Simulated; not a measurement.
# C2H9InSi: one molecule under many settings

Aim: run C2H9InSi under a spread of inputs, and see what each costs and gives.

The runs use an electronic-structure code, Gaussian basis; the settings change from run to run.

### 1 The geometry

The structure was relaxed beforehand with PBE0-D4 in a triple-zeta def2 set. In takes a core potential in def2 sets; no spin-orbit term is included.

SMILES `C[CH]([SiH3])[InH2]`, 13 atoms, charge 0, spin multiplicity 1.

Atoms are counted from 1 here; the program's logs count them from 0.

Bond lengths: C1–C2 1.531 Å, C1–H5 1.094 Å, C1–H6 1.094 Å, C1–H7 1.096 Å, C2–Si3 1.864 Å, C2–In4 2.176 Å, C2–H8 1.097 Å, Si3–H9 1.492 Å, Si3–H10 1.490 Å, Si3–H11 1.493 Å, In4–H12 1.726 Å, In4–H13 1.730 Å. Angles: C2–C1–H5 112.5°, C2–C1–H6 111.5°, C2–C1–H7 111.7°, H5–C1–H6 106.8°, H5–C1–H7 107.0°, H6–C1–H7 107.0°, C1–C2–Si3 112.5°, C1–C2–In4 112.8°, C1–C2–H8 110.9°, Si3–C2–In4 108.9°, Si3–C2–H8 106.3°, In4–C2–H8 104.9°, C2–Si3–H9 112.2°, C2–Si3–H10 110.8°, C2–Si3–H11 110.4°, H9–Si3–H10 108.6°, H9–Si3–H11 107.1°, H10–Si3–H11 107.6° and more.

### 2 wB97M-V/STO-3G

This run has multiplicity 3, finite nuclei.

File in.yaml:

```yaml
crystal:
  periodic: [false, false, false]
  atoms:
    - {symbol: C, position_ang: [-1.407853, 0.162752, 0.712344]}
    - {symbol: C, position_ang: [-0.323271, -0.279131, -0.273852]}
    - {symbol: Si, position_ang: [1.118720, -1.102097, 0.573938]}
    - {symbol: In, position_ang: [0.418849, 1.356596, -1.501253]}
    - {symbol: H, position_ang: [-2.270039, 0.612733, 0.212223]}
    - {symbol: H, position_ang: [-1.029158, 0.906623, 1.419247]}
    - {symbol: H, position_ang: [-1.784627, -0.678819, 1.305197]}
    - {symbol: H, position_ang: [-0.719325, -1.011832, -0.988167]}
    - {symbol: H, position_ang: [0.685189, -2.216172, 1.467391]}
    - {symbol: H, position_ang: [2.081158, -1.643568, -0.426453]}
    - {symbol: H, position_ang: [1.855070, -0.118596, 1.422658]}
    - {symbol: H, position_ang: [1.288775, 1.044819, -2.959456]}
    - {symbol: H, position_ang: [0.086512, 2.966695, -0.963827]}
basis:
  gaussian: {orbitals: STO-3G, nuclear_model: gaussian}
magnetization: {spin_polarized: true, initial_magnetization: 2}
hamiltonian: {xc: {name: wB97M-V}}
output: {forces: true}
```

Started as:

```bash
dft run in.yaml --threads 4 --pin off --events-out ev --progress --plain --max-ram 10444MiB
```

Output, cut to the lines that bear on the results:

```text
Functional definition: wB97M-V
  name "wB97M-V"
  cite "Mardirossian & Head-Gordon, J. Chem. Phys. 144, 214110 (2016) doi:10.1063/1.4952647"
  cite "Becke, J. Chem. Phys. 107, 8554 (1997) doi:10.1063/1.475007"
  cite "Vydrov & Van Voorhis, J. Chem. Phys. 133, 244103 (2010) doi:10.1063/1.3521275"
  # Of w^i u^j: cxij and so on, Table III.
[...]
  gx(w, u) = 1 - cx + cx01*u + cx10*w
  gss(w, u) = css00 + css04*u^4 + css10*w + css20*w^2 + css43*w^4*u^3
  gos(w, u) = cos00 + cos10*w + (cos20 + cos21*u)*w^2 + (cos60 + cos61*u)*w^6
[...]
      + integral(e_c_pw_mod_opposite_spin*gos(b97_w_opposite, b97_u_opposite)) + vv10(b, c)
730 factors; integrals over basis functions are off by at most 6.8e-5 eV
225 factors; integrals over basis functions are off by at most 2.2e-6 eV
[...]
mean field -164671.27472290 eV, -6051.5577278675 hartree, gradient 6.9e-6 eV, S^2 2.003980; 2 other end points of the search recorded, 0 dependent functions left out
[...]
reference -164671.27475773 eV, -6051.5577291474 hartree; 43, 41 occupied and 12, 14 virtual orbitals, 730 factors
Total energy: -164671.27475773 eV, -6051.5577291474 hartree
Atom 0 at    -1.407853     0.162752     0.712344 Å, force    -0.291045     0.458133     0.065536 eV/Å
Atom 1 at    -0.323271    -0.279131    -0.273852 Å, force     0.434069     0.525279    -0.530877 eV/Å
Atom 2 at     1.118720    -1.102097     0.573938 Å, force     2.181747    -0.218117     0.905963 eV/Å
Atom 3 at     0.418849     1.356596    -1.501253 Å, force     0.818601     1.581999    -1.224685 eV/Å
Atom 4 at    -2.270039     0.612733     0.212223 Å, force    -0.159016     0.032110    -0.207995 eV/Å
Atom 5 at    -1.029158     0.906623     1.419247 Å, force     0.157783     0.096826     0.119562 eV/Å
Atom 6 at    -1.784627    -0.678819     1.305197 Å, force     0.018189    -0.302781     0.020801 eV/Å
Atom 7 at    -0.719325    -1.011832    -0.988167 Å, force    -0.402870     0.226861    -0.314797 eV/Å
Atom 8 at     0.685189    -2.216172     1.467391 Å, force     0.105072     0.875899    -0.816113 eV/Å
Atom 9 at     2.081158    -1.643568    -0.426453 Å, force    -0.933598     0.421940     0.776534 eV/Å
Atom 10 at     1.855070    -0.118596     1.422658 Å, force    -0.736986    -0.855578    -0.723170 eV/Å
Atom 11 at     1.288775     1.044819    -2.959456 Å, force    -1.165185    -0.318630     1.901769 eV/Å
Atom 12 at     0.086512     2.966695    -0.963827 Å, force    -0.026761    -2.523942     0.027472 eV/Å
Dipole moment:    -0.231630    -0.391330     0.337594 e Å
```

Wall time 12 s (4 threads of Arm Neoverse V1, shared host); peak memory 0.46 GiB.

Largest force 2.524 eV/Å, dipole 2.72 D, ⟨S²⟩ 2.004.

### 3 wPBEh/def2-TZVPD

This run has the search for lower states set to full.

Edit in.yaml of step 2 so:

```diff
@@ -17,5 +17,4 @@
 basis:
-  gaussian: {orbitals: STO-3G, nuclear_model: gaussian}
-magnetization: {spin_polarized: true, initial_magnetization: 2}
-hamiltonian: {xc: {name: wB97M-V}}
-output: {forces: true}
+  gaussian: {orbitals: def2-TZVPD}
+hamiltonian: {xc: {name: wPBEh}}
+scf: {lower_state_search: full}
```

Launched as before.

Output, cut to the lines that bear on the results:

```text
Functional definition: wPBEh
  name "wPBEh"
  cite "Heyd, Scuseria & Ernzerhof, J. Chem. Phys. 118, 8207 (2003) doi:10.1063/1.1564060"
  cite "Krukau, Vydrov, Izmaylov & Scuseria, J. Chem. Phys. 125, 224106 (2006) doi:10.1063/1.2404663"
  cite "Heyd & Scuseria, J. Chem. Phys. 120, 7274 (2004) doi:10.1063/1.1668634"
  cite "Ernzerhof & Perdew, J. Chem. Phys. 109, 3313 (1998) doi:10.1063/1.476928"
  cite "Perdew, Burke & Ernzerhof, Phys. Rev. Lett. 77, 3865 (1996) doi:10.1103/PhysRevLett.77.3865"
  parent pbe
[...]
1616 factors; their error is unknown
226 factors; integrals over basis functions are off by at most 5.7e-7 eV
[...]
mean field -15266.80317479 eV, -561.0446684626 hartree, gradient 6.8e-5 eV, S^2 0.000000; 0 other end points of the search recorded, 0 dependent functions left out
reference -15266.80324709 eV, -561.0446711195 hartree; 28, 28 occupied and 226, 226 virtual orbitals, 1616 factors
Total energy: -15266.80324709 eV, -561.0446711195 hartree
```

It took 5.5 s on 4 threads of Arm Neoverse V1, shared host; peak memory 0.63 GiB.

### 4 wB97M-V/ANO-RCC-VTZP

Edit in.yaml of step 3 so:

```diff
@@ -17,4 +17,4 @@
 basis:
-  gaussian: {orbitals: def2-TZVPD}
-hamiltonian: {xc: {name: wPBEh}}
-scf: {lower_state_search: full}
+  gaussian: {orbitals: ANO-RCC-VTZP}
+hamiltonian: {xc: {name: wB97M-V}}
+output: {forces: true}
```

Launched as before.

Output, cut to the lines that bear on the results:

```text
Functional definition: wB97M-V
  name "wB97M-V"
  cite "Mardirossian & Head-Gordon, J. Chem. Phys. 144, 214110 (2016) doi:10.1063/1.4952647"
  cite "Becke, J. Chem. Phys. 107, 8554 (1997) doi:10.1063/1.475007"
  cite "Vydrov & Van Voorhis, J. Chem. Phys. 133, 244103 (2010) doi:10.1063/1.3521275"
  # Of w^i u^j: cxij and so on, Table III.
[...]
  gx(w, u) = 1 - cx + cx01*u + cx10*w
  gss(w, u) = css00 + css04*u^4 + css10*w + css20*w^2 + css43*w^4*u^3
  gos(w, u) = cos00 + cos10*w + (cos20 + cos21*u)*w^2 + (cos60 + cos61*u)*w^6
[...]
      + integral(e_c_pw_mod_opposite_spin*gos(b97_w_opposite, b97_u_opposite)) + vv10(b, c)
2003 factors; their error is unknown
527 factors; integrals over basis functions are off by at most 7.7e-6 eV
[...]
Atom 3 at     0.418849     1.356596    -1.501253 Å, force     0.007448     0.046349    -0.009077 eV/Å
Atom 4 at    -2.270039     0.612733     0.212223 Å, force     0.081784    -0.038138     0.047202 eV/Å
Atom 5 at    -1.029158     0.906623     1.419247 Å, force    -0.021294    -0.054213    -0.060658 eV/Å
Atom 6 at    -1.784627    -0.678819     1.305197 Å, force     0.032007     0.077467    -0.050873 eV/Å
Atom 7 at    -0.719325    -1.011832    -0.988167 Å, force     0.022193     0.047923     0.077380 eV/Å
Atom 8 at     0.685189    -2.216172     1.467391 Å, force     0.040027     0.117518    -0.091704 eV/Å
Atom 9 at     2.081158    -1.643568    -0.426453 Å, force    -0.095872     0.060373     0.092346 eV/Å
Atom 10 at     1.855070    -0.118596     1.422658 Å, force    -0.073073    -0.080881    -0.084115 eV/Å
Atom 11 at     1.288775     1.044819    -2.959456 Å, force    -0.048079     0.012404     0.082844 eV/Å
Atom 12 at     0.086512     2.966695    -0.963827 Å, force     0.013360    -0.089922    -0.029502 eV/Å
Dipole moment:    -0.211268    -0.000451    -0.069352 e Å
```

It took 49 s on 4 threads of Arm Neoverse V1, shared host; peak memory 2 GiB.

Largest force 0.262 eV/Å, dipole 1.07 D.

### 5 wB97X-V/def2-mTZVP

Options: atoms shaken by 0.03 Å.

File in.yaml:

```yaml
crystal:
  periodic: [false, false, false]
  atoms:
    - {symbol: C, position_ang: [-1.438299, 0.116846, 0.723019]}
    - {symbol: C, position_ang: [-0.300181, -0.288877, -0.291171]}
    - {symbol: Si, position_ang: [1.154476, -1.099258, 0.583765]}
    - {symbol: In, position_ang: [0.434040, 1.384299, -1.499687]}
    - {symbol: H, position_ang: [-2.282438, 0.619447, 0.233011]}
    - {symbol: H, position_ang: [-0.984324, 0.920624, 1.473324]}
    - {symbol: H, position_ang: [-1.722501, -0.658928, 1.290872]}
    - {symbol: H, position_ang: [-0.720873, -0.964114, -1.054476]}
    - {symbol: H, position_ang: [0.717208, -2.188182, 1.483507]}
    - {symbol: H, position_ang: [2.099789, -1.668254, -0.421359]}
    - {symbol: H, position_ang: [1.855029, -0.102212, 1.428264]}
    - {symbol: H, position_ang: [1.293280, 1.029526, -2.964312]}
    - {symbol: H, position_ang: [0.066441, 2.920546, -0.978664]}
basis:
  gaussian: {orbitals: def2-mTZVP}
hamiltonian: {xc: {name: wB97X-V}}
output: {forces: true}
```

Same command.

Output, cut to the lines that bear on the results:

```text
Functional definition: wB97X-V
  name "wB97X-V"
  cite "Mardirossian & Head-Gordon, Phys. Chem. Chem. Phys. 16, 9904 (2014) doi:10.1039/C3CP54374A"
  cite "Becke, J. Chem. Phys. 107, 8554 (1997) doi:10.1063/1.475007"
  cite "Vydrov & Van Voorhis, J. Chem. Phys. 133, 244103 (2010) doi:10.1063/1.3521275"
[...]
      + integral(e_c_pw_opposite_spin*poly(b97_u_opposite, cos0, cos1)) + vv10(b, c)
1297 factors; integrals over basis functions are off by at most 9.6e-4 eV
407 factors; integrals over basis functions are off by at most 5.9e-6 eV
[...]
mean field -15269.09851969 eV, -561.1290208320 hartree, gradient 1.5e-5 eV, S^2 0.000000; 0 other end points of the search recorded, 0 dependent functions left out
[...]
reference -15269.09851663 eV, -561.1290207196 hartree; 28, 28 occupied and 95, 95 virtual orbitals, 1297 factors
Total energy: -15269.09851663 eV, -561.1290207196 hartree
[...]
Atom 3 at     0.434040     1.384299    -1.499687 Å, force     0.061596    -0.969993    -0.176107 eV/Å
Atom 4 at    -2.282438     0.619447     0.233011 Å, force     0.023489    -0.284710     0.118561 eV/Å
Atom 5 at    -0.984324     0.920624     1.473324 Å, force    -0.987024    -1.496370    -1.380026 eV/Å
Atom 6 at    -1.722501    -0.658928     1.290872 Å, force    -1.410299    -3.050882     2.058932 eV/Å
Atom 7 at    -0.720873    -0.964114    -1.054476 Å, force     0.165654    -0.152991     0.229211 eV/Å
Atom 8 at     0.717208    -2.188182     1.483507 Å, force    -0.029556    -0.177309     0.141247 eV/Å
Atom 9 at     2.099789    -1.668254    -0.421359 Å, force     0.042224     0.077405     0.104252 eV/Å
Atom 10 at     1.855029    -0.102212     1.428264 Å, force     0.137146     0.110206     0.022359 eV/Å
Atom 11 at     1.293280     1.029526    -2.964312 Å, force    -0.024265     0.052516     0.093094 eV/Å
Atom 12 at     0.066441     2.920546    -0.978664 Å, force    -0.151829     0.877665     0.244022 eV/Å
Dipole moment:    -0.175066     0.038703    -0.064185 e Å
```

Run time: 8.5 s. Hardware: 4 threads of Arm Neoverse V1, shared host; peak memory 0.43 GiB.

Largest force 5.818 eV/Å, dipole 0.91 D.

### 6 r2SCANh/def2-TZVPP

This run has charge -1, multiplicity 2, D4 dispersion.

File in.yaml:

```yaml
crystal:
  periodic: [false, false, false]
  atoms:
    - {symbol: C, position_ang: [-1.407853, 0.162752, 0.712344]}
    - {symbol: C, position_ang: [-0.323271, -0.279131, -0.273852]}
    - {symbol: Si, position_ang: [1.118720, -1.102097, 0.573938]}
    - {symbol: In, position_ang: [0.418849, 1.356596, -1.501253]}
    - {symbol: H, position_ang: [-2.270039, 0.612733, 0.212223]}
    - {symbol: H, position_ang: [-1.029158, 0.906623, 1.419247]}
    - {symbol: H, position_ang: [-1.784627, -0.678819, 1.305197]}
    - {symbol: H, position_ang: [-0.719325, -1.011832, -0.988167]}
    - {symbol: H, position_ang: [0.685189, -2.216172, 1.467391]}
    - {symbol: H, position_ang: [2.081158, -1.643568, -0.426453]}
    - {symbol: H, position_ang: [1.855070, -0.118596, 1.422658]}
    - {symbol: H, position_ang: [1.288775, 1.044819, -2.959456]}
    - {symbol: H, position_ang: [0.086512, 2.966695, -0.963827]}
basis:
  gaussian: {orbitals: def2-TZVPP}
total_charge: -1
magnetization: {spin_polarized: true, initial_magnetization: 1}
hamiltonian: {xc: {name: r2SCANh}, dispersion: d4}
output: {forces: true}
```

Launched as before.

Output, cut to the lines that bear on the results:

```text
Functional definition: r2SCANh
  name "r2SCANh"
  cite "Bursch, Neugebauer, Ehlert & Grimme, J. Chem. Phys. 156, 134105 (2022) doi:10.1063/5.0086040"
  cite "Furness, Kaplan, Ning, Perdew & Sun, J. Phys. Chem. Lett. 11, 8208 (2020) doi:10.1021/acs.jpclett.0c02405"
  cite "Furness, Kaplan, Ning, Perdew & Sun, J. Phys. Chem. Lett. 11, 9248 (2020) doi:10.1021/acs.jpclett.0c03077"
  parent r2scan
[...]
1567 factors; their error is unknown
[...]
mean field -15272.15111373 eV, -561.2412015938 hartree, gradient 6.2e-5 eV, S^2 0.756466; 0 other end points of the search recorded, 0 dependent functions left out
[...]
reference -15272.15114391 eV, -561.2412027027 hartree; 29, 28 occupied and 251, 252 virtual orbitals, 1567 factors
Total energy: -15272.24593314 eV, -561.2446861426 hartree
Atom 0 at    -1.407853     0.162752     0.712344 Å, force     0.026646    -0.135274    -0.008865 eV/Å
[...]
Atom 3 at     0.418849     1.356596    -1.501253 Å, force     0.098005     0.471271    -0.407782 eV/Å
Atom 4 at    -2.270039     0.612733     0.212223 Å, force     0.068092     0.035435    -0.064038 eV/Å
Atom 5 at    -1.029158     0.906623     1.419247 Å, force     0.013797    -0.000695    -0.056086 eV/Å
Atom 6 at    -1.784627    -0.678819     1.305197 Å, force    -0.050699    -0.027326     0.101728 eV/Å
Atom 7 at    -0.719325    -1.011832    -0.988167 Å, force    -0.070739     0.088251     0.091715 eV/Å
Atom 8 at     0.685189    -2.216172     1.467391 Å, force     0.054095    -0.296263     0.179266 eV/Å
Atom 9 at     2.081158    -1.643568    -0.426453 Å, force     0.005529    -0.123803     0.105226 eV/Å
Atom 10 at     1.855070    -0.118596     1.422658 Å, force     0.002112    -0.152674     0.089103 eV/Å
Atom 11 at     1.288775     1.044819    -2.959456 Å, force     0.050334    -0.066064    -0.041381 eV/Å
Atom 12 at     0.086512     2.966695    -0.963827 Å, force    -0.015620     0.046124     0.086711 eV/Å
Dipole moment:    -0.275262    -0.492989     0.432768 e Å
```

Run time: 17 s. Hardware: 4 threads of Arm Neoverse V1, shared host; peak memory 1.2 GiB.

Largest force 0.891 eV/Å, ⟨S²⟩ 0.756.

### 7 B3LYP5/def2-SVPD

Set apart from the defaults: a point charge of 1.00 e beside it, high accuracy, the search for lower states set to off.

Edit in.yaml of step 6 so:

```diff
@@ -17,6 +17,5 @@
 basis:
-  gaussian: {orbitals: def2-TZVPP}
-total_charge: -1
-magnetization: {spin_polarized: true, initial_magnetization: 1}
-hamiltonian: {xc: {name: r2SCANh}, dispersion: d4}
-output: {forces: true}
+  gaussian: {orbitals: def2-SVPD, point_charges: [{charge: 1.00, position_ang: [5.871, 0.473, 0.182]}]}
+hamiltonian: {xc: {name: B3LYP5}}
+accuracy: high
+scf: {lower_state_search: off}
```

Same command.

Output, cut to the lines that bear on the results:

```text
Functional definition: B3LYP5
  name "B3LYP5"
  cite "Stephens, Devlin, Chabalowski & Frisch, J. Phys. Chem. 98, 11623 (1994) doi:10.1021/j100096a001"
  cite "Becke, Phys. Rev. A 38, 3098 (1988) doi:10.1103/PhysRevA.38.3098"
  cite "Lee, Yang & Parr, Phys. Rev. B 37, 785 (1988) doi:10.1103/PhysRevB.37.785"
  cite "Vosko, Wilk & Nusair, Can. J. Phys. 58, 1200 (1980) doi:10.1139/p80-159"
[...]
3583 factors; integrals over basis functions are off by at most 3.5e-9 eV
[...]
mean field -15264.20972741 eV, -560.9493610295 hartree, gradient 1.7e-8 eV, S^2 0.000000; 0 other end points of the search recorded, 0 dependent functions left out
reference -15264.20977951 eV, -560.9493629439 hartree; 28, 28 occupied and 140, 140 virtual orbitals, 3583 factors
Total energy: -15264.20977951 eV, -560.9493629439 hartree
Checks for a lower state left out: stability, starts, cluster_reference, orbital_swaps, neighbouring_geometries, increment
```

Wall time 7.5 s (4 threads of Arm Neoverse V1, shared host); peak memory 0.86 GiB.

### 8 PBE0-DH/x2c-TZVPPall

Set apart from the defaults: charge -1, multiplicity 2.

Edit in.yaml of step 7 so:

```diff
@@ -17,5 +17,5 @@
 basis:
-  gaussian: {orbitals: def2-SVPD, point_charges: [{charge: 1.00, position_ang: [5.871, 0.473, 0.182]}]}
-hamiltonian: {xc: {name: B3LYP5}}
-accuracy: high
-scf: {lower_state_search: off}
+  gaussian: {orbitals: x2c-TZVPPall}
+total_charge: -1
+magnetization: {spin_polarized: true, initial_magnetization: 1}
+hamiltonian: {xc: {name: PBE0-DH}}
```

Launched as before.

Output, cut to the lines that bear on the results:

```text
Functional definition: PBE0-DH
  name "PBE0-DH"
  cite "Brémond & Adamo, J. Chem. Phys. 135, 024106 (2011) doi:10.1063/1.3604569"
  cite "Perdew, Burke & Ernzerhof, Phys. Rev. Lett. 77, 3865 (1996) doi:10.1103/PhysRevLett.77.3865"
[...]
1891 factors; integrals over basis functions are off by at most 7.4e-4 eV
[...]
mean field -170123.34856343 eV, -6251.9177459587 hartree, gradient 7.4e-6 eV, S^2 0.757152; 0 other end points of the search recorded, 0 dependent functions left out
25 core orbitals not correlated: weight in the atoms' cores, before any rotation towards them, 1.000 or more for the frozen orbitals, at most 0.000 for the correlated occupied ones
reference -170123.34859175 eV, -6251.9177469996 hartree; 18, 17 occupied and 247, 248 virtual orbitals, 1891 factors
second order -27.62472152 eV of doubles, -0.00000000 eV of singles
Total energy: -170126.80168194 eV, -6252.0446457234 hartree
Relativity: scalar
```

Wall time 19 s (4 threads of Arm Neoverse V1, shared host); peak memory 1.3 GiB.

⟨S²⟩ 0.757.

### 9 SVWN5/x2c-TZVPPall

Set apart from the defaults: charge -1, multiplicity 2.

Edit in.yaml of step 8 so:

```diff
@@ -20,2 +20,2 @@
 magnetization: {spin_polarized: true, initial_magnetization: 1}
-hamiltonian: {xc: {name: PBE0-DH}}
+hamiltonian: {xc: {name: SVWN5}}
```

Same command.

Output:

```text
Functional definition: SVWN5
  name "SVWN5"
  cite "Dirac, Proc. Camb. Phil. Soc. 26, 376 (1930) doi:10.1017/S0305004100016108"
  cite "Slater, Phys. Rev. 81, 385 (1951) doi:10.1103/PhysRev.81.385"
  cite "Vosko, Wilk & Nusair, Can. J. Phys. 58, 1200 (1980) doi:10.1139/p80-159"
  exchange = slater_x
  correlation = vwn5_c
1746 factors; their error is unknown
mean field evaluation 1: about -169928.2763 eV, gradient 4.1e1 eV
mean field evaluation 2: about -169908.1966 eV, gradient 7.2e1 eV
mean field evaluation 4: about -169936.1230 eV, gradient 4.8e0 eV
mean field evaluation 8: about -169936.2175 eV, gradient 1.4e-1 eV
mean field evaluation 16: about -169936.1870 eV, gradient 8.6e-4 eV
mean field -169936.18699023 eV, -6245.0396850064 hartree, gradient 2.2e-5 eV, S^2 0.751461; 1 other end points of the search recorded, 0 dependent functions left out
reference -169936.18703995 eV, -6245.0396868336 hartree; 43, 42 occupied and 247, 248 virtual orbitals, 1746 factors
Total energy: -169936.18703995 eV, -6245.0396868336 hartree
Relativity: scalar
```

Run time: 4.3 s. Hardware: 4 threads of Arm Neoverse V1, shared host; peak memory 0.53 GiB.

⟨S²⟩ 0.751.

### 10 The runs in one table

```tsv
level	charge	multiplicity	geometry	functions	energy (eV)	time
wB97M-V/STO-3G	0	3	relaxed	55	-164671.275	12 s
wPBEh/def2-TZVPD	0	1	relaxed	254	-15266.803	5.5 s
wB97M-V/ANO-RCC-VTZP	0	1	relaxed	288	-170130.219	49 s
wB97X-V/def2-mTZVP	0	1	shaken	123	-15269.099	8.5 s
r2SCANh/def2-TZVPP	-1	2	relaxed	280	-15272.246	17 s
B3LYP5/def2-SVPD	0	1	relaxed, point charge	168	-15264.210	7.5 s
PBE0-DH/x2c-TZVPPall	-1	2	relaxed	290	-170126.802	19 s
SVWN5/x2c-TZVPPall	-1	2	relaxed	290	-169936.187	4.3 s
```

### 11 Summary of results

| quantity | value |
| --- | --- |
| runs | 8 |
| quickest | SVWN5/x2c-TZVPPall, 4.3 s |
| slowest | wB97M-V/ANO-RCC-VTZP, 49 s |
| spread of total energies, same state and geometry | 154863.4 eV |

In words: Run time spans a factor of 11, from SVWN5/x2c-TZVPPall to wB97M-V/ANO-RCC-VTZP. The jobs differ in tasks and options as well as level. Total energies at one charge and spin differ by 154863 eV between levels, so only differences within one level mean anything. Some of these runs are scalar-relativistic and others not, which shifts the totals of all-electron atoms past neon by several eV an atom and more; core potentials, where a basis has them, take the core out of the total altogether. At the PBE0-D4/def2-TZVP geometry and in the same state, the sound runs without point charges leave forces up to 0.26 eV/Å (wB97M-V/ANO-RCC-VTZP), against 5.8 eV/Å where the atoms were moved.
